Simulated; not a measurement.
# Ga2SnSe2: what a guessed cell relaxes into, part 4 of 4

The task: take a trial cell of Ga2SnSe2 to zero force and stress.

DFT PBE, scalar-relativistic, plane waves, PAW. Earlier steps stand in the parts before.

## 5. A run with other settings

input.yaml

```yaml
crystal:
  lattice:
    - [3.7372638642, 0.0, 0.0]
    - [-1.8686319321, 3.236565447, 0.0]
    - [0.0, 0.0, 10.781947093]
  atoms:
    - { symbol: Ga, position: [0.3333333333, 0.6666666667, 0.2081523923] }
    - { symbol: Ga, position: [0.6666666667, 0.3333333333, 0.7918476077] }
    - { symbol: Sn, position: [0.0, 0.0, 0.0] }
    - { symbol: Se, position: [0.3333333333, 0.6666666667, 0.6743424036] }
    - { symbol: Se, position: [0.6666666667, 0.3333333333, 0.3256575964] }
basis:
  ecutwfc: 420
kpoints:
  mp_grid: { grid: [12, 11, 5] }
hamiltonian:
  xc: pbe
scf:
  occupations: { method: gaussian, width: 0.1 }
  max_iter: 80
output:
  forces: true
  eigenvalues: true
  stress: true
```

Launch:

```sh
dft run input.yaml --threads 1 --pin off --max-ram 2560MiB --backend cpu --events-out ev --progress --plain --runs-dir out
```

Log, shortened:

```text
Warning: crystal.symmetry: narrowed to the stabiliser of the k-point mesh — unitary ops 12 → 2; excluded 10 operations that carry a point of the 12×11×5 mesh (shift [0, 0, 0]) off the mesh (the run samples exactly the mesh kpoints.mp_grid names, as under crystal.symmetry.detect: false, [...]
Warning: RAYON_NUM_THREADS=1 ignored (pool sized by the plan → 1); use --threads N
[...]
Pseudopotentials: kind: paw
Pseudopotential: Ga, paw, valence charge 13, recommended cutoff 420 eV (normal), Ga.paw
Pseudopotential: Sn, paw, valence charge 14, recommended cutoff 420 eV (normal), Sn.paw
[...]
Entropy (-TS):   -0.011201 eV (-2.240 meV/atom)
Fermi energy:    7.425939 eV
[...]
--- Forces (eV/Å), atoms counted from 1 ---
  atom   1  Ga     0.00310292     0.00454588     0.00347075
  atom   2  Ga    -0.00310292    -0.00454588    -0.00347075
  atom   3  Sn     0.00000000     0.00000000     0.00000000
  atom   4  Se     0.00090947    -0.00043842    -0.00498189
  atom   5  Se    -0.00090947     0.00043842     0.00498189
[...]
--- Stress (GPa, compression-positive) ---
       -0.083212       0.011158       0.015000
        0.011158      -0.033867       0.032801
        0.015000       0.032801       0.055462
  P = ⅓ Tr σ = -0.0205 GPa (-0.205 kbar)
--- Band table (eV; the first three rows and the last of 331) ---
[...]
```

Run time: 2.8 min. Hardware: 1 thread of AMD EPYC (Zen 3), shared host; peak memory 1.3 GiB.

## 6. Can this result be trusted?

This run ends as converged, with warnings (symmetry narrowed by mesh). Its log warns: «crystal.symmetry: narrowed to the stabiliser of the k-point mesh — unitary ops 12 → 2; excluded 10 operations that carry a point of the 12×11×5 mesh (shift [0, 0 ...»

In the input, kpoints.mp_grid.grid is [12, 11, 5]. The mesh has lower symmetry than the crystal, so equivalent directions are sampled differently.

To undo it: set kpoints.mp_grid.grid to [12, 12, 4].

```tsv
run	ending	energy change	pressure (GPa)	gap (eV)	force (eV/Å)	cycles	time
step 4	converged	0	0.0	0.00	0.00	-	6.1 min
altered	converged	+1.1 meV/atom	0.0	0.00	0.01	7	2.8 min
```

Changing the k-point mesh moves the energy by +1.1 meV/atom. Sampling errors of the energy have no fixed sign.

## 7. Results

What follows sums up all 4 parts. Changes of volume or cell count from the first structure of part 1.

```
                              quantity                                                                        value
symmetry at the end (tolerance 0.05 Å)                                                  space group P-3m1 (No. 164)
                     conventional cell  a = 3.737 Å, b = 3.737 Å, c = 10.782 Å, α = 90.00°, β = 90.00°, γ = 120.00°
                                volume                                                                26.08 Å³/atom
     energy over the elements, grey Sn                                                                -0.28 eV/atom
                       gap on the mesh                                                                 none (metal)
```

What this shows: The space group P-3m1 (No. 164) is kept, and the volume per atom grows by 16.5 % from the first guess. A negative formation energy is needed for stability but isn't enough; other structures and compounds were not set against it here. No finished test with a distortion of lower symmetry is shown, so the end may be a saddle point. Layers here are held mostly by dispersion, which this level lacks, so their spacing and the stiffness across them are unreliable there.
